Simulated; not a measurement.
# MgNi3C (Pm-3m): all-electron equation of state

A script is to give an all-electron equation of state; the system is MgNi3C (Pm-3m).

All numbers are computed with the Python package of the program. Level of theory: DFT PBEsol, all-electron LAPW.

## (1) The system

It takes space group Pm-3m (No. 221, cubic). The conventional cell has a = 3.809 Å, b = 3.809 Å, c = 3.809 Å, α = 90.00°, β = 90.00°, γ = 90.00°. Around Mg (site symmetry m-3m) lie 12 Ni at 2.69 Å. Ni (site symmetry 4/mmm) is surrounded by 2 C at 1.90 Å. Around C (site symmetry m-3m) lie 6 Ni at 1.90 Å.

The script holds or builds the structure itself.

## (2) The script

File eos_lapw_mgni3c.py:

```python
"""E(V) of MgNi3C on LAPW."""

import dft as az
from ase.eos import EquationOfState
from ase.units import GPa
import numpy as np

vectors0 = np.array([
    [3.8089, 0.0, 0.0],
    [0.0, 3.8089, 0.0],
    [0.0, 0.0, 3.8089],
])
sites = [
    ("Mg", (0.0, 0.0, 0.0), 0.0),
    ("Ni", (0.0, 0.5, 0.5), 2.0),
    ("Ni", (0.5, 0.0, 0.5), 2.0),
    ("Ni", (0.5, 0.5, 0.0), 2.0),
    ("C", (0.5, 0.5, 0.5), 0.0),
]


def build(cell):
    crystal = az.Crystal(lattice=az.Lattice.of(cell))
    for symbol, position, moment in sites:
        crystal = crystal.atom(symbol, position, moment=moment or None)
    return crystal

volumes, energies = [], []
for scale in np.linspace(0.94, 1.06, 7):
    cell = vectors0 * scale ** (1 / 3)
    base = (
        build(cell).calculation()
        .functional(az.Functional.PBESOL)
        .spin("collinear")
        .occupations("fermi_dirac", width=0.1)
        .kpoints(7, 7, 7)
        .pseudopotentials("all_electron", lapw=True)
    )
    data = base.run(threads=1, backend="cpu").report
    volumes.append(abs(np.linalg.det(cell)) / len(sites))
    energies.append(data["free_energy_ev"] / len(sites))
    print(f"{scale:.3f} {volumes[-1]:9.4f} A^3/atom {energies[-1]:16.5f} eV/atom  (estimated basis error {1000 * data['lapw_basis_errors']['total_ev_per_atom']:.2f} meV/atom)")
v0, e0, bulk = EquationOfState(volumes, energies, eos="birchmurnaghan").fit()
print(f"V0 = {v0:.4f} A^3/atom, B0 = {bulk / GPa:.1f} GPa")
```

## (3) The calls as engine input

The engine receives this input (first run):

```yaml
crystal:
  lattice:
    - [3.731145529486702, 0.0, 0.0]
    - [0.0, 3.731145529486702, 0.0]
    - [0.0, 0.0, 3.731145529486702]
  atoms:
    - { symbol: Mg, position: [0.0, 0.0, 0.0] }
    - { symbol: Ni, position: [0.0, 0.5, 0.5], spin: 2.0 }
    - { symbol: Ni, position: [0.5, 0.0, 0.5], spin: 2.0 }
    - { symbol: Ni, position: [0.5, 0.5, 0.0], spin: 2.0 }
    - { symbol: C, position: [0.5, 0.5, 0.5] }
kpoints:
  mp_grid:
    grid: [7, 7, 7]
hamiltonian:
  xc: pbesol
  pseudopotentials:
    kind: all_electron
    lapw: {}
magnetization:
  spin_polarized: true
scf:
  occupations:
    method: fermi_dirac
    width: 0.1
```

## (4) The run

On the command line:

```bash
$ python eos_lapw_mgni3c.py
```

Standard output:

```text
RunWarning: the starting moments were not kept: the SCF closed with an absolute magnetisation of 7.2e-6 μB, where they sum to 6 μB in size (3 sites). That is at most 0.1 of that sum. Measured as dr2_m measures the in/out step, that magnetisation stands 5.8e-12 eV from none, at or under the dr2_threshold of 1.0e-7 eV: it is no larger than a step whose dr2_m would equal this threshold. The system may hold no moment; this SCF shows only that its start led to no more than that. To try another start: raise the starting moments (crystal.atoms[].spin, magnetization.per_species, magnetization.initial_magnetization, or on a non-collinear deck that types none of these the spinor_matrix: blocks that [...]
0.940   10.3886 A^3/atom     -26103.50304 eV/atom  (estimated basis error 0.09 meV/atom)
0.960   10.6096 A^3/atom     -26103.50926 eV/atom  (estimated basis error 0.09 meV/atom)
0.980   10.8307 A^3/atom     -26103.50965 eV/atom  (estimated basis error 0.08 meV/atom)
1.000   11.0517 A^3/atom     -26103.50482 eV/atom  (estimated basis error 0.08 meV/atom)
1.020   11.2727 A^3/atom     -26103.49533 eV/atom  (estimated basis error 0.08 meV/atom)
1.040   11.4938 A^3/atom     -26103.48167 eV/atom  (estimated basis error 0.08 meV/atom)
1.060   11.7148 A^3/atom     -26103.46428 eV/atom  (estimated basis error 0.08 meV/atom)
V0 = 10.7346 A^3/atom, B0 = 192.5 GPa
```

(Warnings from the package without file and line, shortened, repeats left out.)

It took 11 min on 1 thread of Arm Neoverse V1, shared host; peak memory 0.83 GiB.

## (5) Inputs of later runs

The engine's inputs for some of the other runs:

Run 3, against run 1:

```diff
@@ -3,3 +3,3 @@
-    - [3.731145529486702, 0.0, 0.0]
-    - [0.0, 3.731145529486702, 0.0]
-    - [0.0, 0.0, 3.731145529486702]
+    - [3.7833361424977965, 0.0, 0.0]
+    - [0.0, 3.7833361424977965, 0.0]
+    - [0.0, 0.0, 3.7833361424977965]
```

Run 4, against run 1:

```diff
@@ -3,3 +3,3 @@
-    - [3.731145529486702, 0.0, 0.0]
-    - [0.0, 3.731145529486702, 0.0]
-    - [0.0, 0.0, 3.731145529486702]
+    - [3.8089, 0.0, 0.0]
+    - [0.0, 3.8089, 0.0]
+    - [0.0, 0.0, 3.8089]
```

Run 6, against run 1:

```diff
@@ -3,3 +3,3 @@
-    - [3.731145529486702, 0.0, 0.0]
-    - [0.0, 3.731145529486702, 0.0]
-    - [0.0, 0.0, 3.731145529486702]
+    - [3.859022853210673, 0.0, 0.0]
+    - [0.0, 3.859022853210673, 0.0]
+    - [0.0, 0.0, 3.859022853210673]
```

## (6) The engine's runs

From the records of these 7 runs:

| run | volume (Å³/atom) | energy from run 3 (meV/atom) | SCF cycles | CPU time (s) |
| --- | --- | --- | --- | --- |
| 1 | 10.389 | 6.61 | 13 | 89 |
| 2 | 10.610 | 0.39 | 13 | 87 |
| 3 | 10.831 | 0.00 | 14 | 93 |
| 4 | 11.052 | 4.83 | 14 | 95 |
| 5 | 11.273 | 14.32 | 15 | 98 |
| 6 | 11.494 | 27.98 | 14 | 92 |
| 7 | 11.715 | 45.36 | 14 | 92 |

Energies are free energies F = E - TS of the smeared occupations. 

## (7) Results

| quantity | value |
| --- | --- |
| runs compared | 7 |
| range of energy | 45.36 meV/atom |
| lowest point, volume (Å³/atom) | 10.831 |
| equilibrium volume (fit) | 10.73 Å³/atom |
| bulk modulus (fit) | 193 GPa |

A third-order Birch-Murnaghan fit through the 7 points has its minimum at 10.73 Å³ an atom, 2.9 % below the typed cell, with a bulk modulus of 193 GPa and dB/dP = 4.5. From that minimum the energy rises by 7.1 meV an atom on the compressed side and 45.9 meV on the expanded side. What to keep in mind:
- All-electron totals depend on functional, relativistic treatment and basis; only differences at equal settings carry meaning.
- The SCF didn't keep the moments it started from (some shrank, vanished or turned); what is printed is the state reached.
- For a metal this k-point mesh is coarse: on a finer one energies can move by several to tens of meV an atom and pressures by half a GPa or more, differences at one mesh by less. The starting moments were not kept in at least one run, so it stands on a weaker or other magnetic state than the one typed.
